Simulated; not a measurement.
# HBrO (triplet): trial inputs and their diagnosis at distance Br1–H2 along a hydrogen transfer = 1.520 Å

1 input is run for HBrO (triplet) as typed; the log has to tell whether the result can be used and what must change.

Program: an electronic-structure code, Gaussian basis. Level of theory: the settings change from run to run. These are calculated values, not measurements.

8 further runs of the same task are left out: 1 for a mislabelled method, 4 that didn't finish, 3 set aside as unsound or not needed.

### Step 1. The geometry

The geometry derives from fragments relaxed apart (PBE0/def2-TZVP) and kept rigid, so it is no stationary point. A hydrogen atom is moved between rigid fragments. No spin-orbit coupling is included. 

3 atoms, charge 0, spin multiplicity 3.

Atoms are counted from 1 here; the program's logs count them from 0.

Bond lengths: Br1–H2 1.520 Å, H2–O3 1.238 Å. Angles: Br1–H2–O3 180.0°.

### Step 2. Try 1

File in.yaml:

```yaml
crystal:
  periodic: [false, false, false]
  atoms:
    - {symbol: Br, position_ang: [0.000000, 0.000000, -1.426000]}
    - {symbol: H, position_ang: [0.000000, 0.000000, 0.094000]}
    - {symbol: O, position_ang: [0.000000, 0.000000, 1.332000]}
basis:
  gaussian: {orbitals: 6-31G}
magnetization: {spin_polarized: false, initial_magnetization: 2}
hamiltonian: {xc: {name: PBE0}}
correlation: {method: ccsd_t, frozen_orbitals: {Br: 20}}
output: {forces: true}
```

Command:

```sh
dft run in.yaml --threads 1 --pin off --events-out ev --progress --plain --max-ram 2393MiB
```

The program printed:

```text
Functional definition: PBE0
  name "PBE0"
  cite "Adamo & Barone, J. Chem. Phys. 110, 6158 (1999) doi:10.1063/1.478522"
  cite "Perdew, Burke & Ernzerhof, Phys. Rev. Lett. 77, 3865 (1996) doi:10.1103/PhysRevLett.77.3865"
  parent pbe
  parameter a = 0.25
  parameter kappa = 0.804
  parameter beta = 0.06672455060314922
  exchange = (1 - a)*pbe_x(kappa = kappa, mu = beta*pi^2/3) + a*exact_x
  correlation = pbe_c(beta = beta)
Error: "frozen_orbitals" has no count for H
```

It took 0.06 s on 1 thread of Arm Neoverse V2, shared host.

**Diagnosis.** The run was refused. The frozen-orbital counts are incomplete or too large. To mend it, leave frozen_orbitals out, or give each element a count that its core has.

### Step 3. How the runs ended

| try | level | ended | cause | time |
| --- | --- | --- | --- | --- |
| 1 | CCSD(T)/6-31G | refused | the frozen-orbital counts are incomplete or too large | 0.06 s |

1 refused.
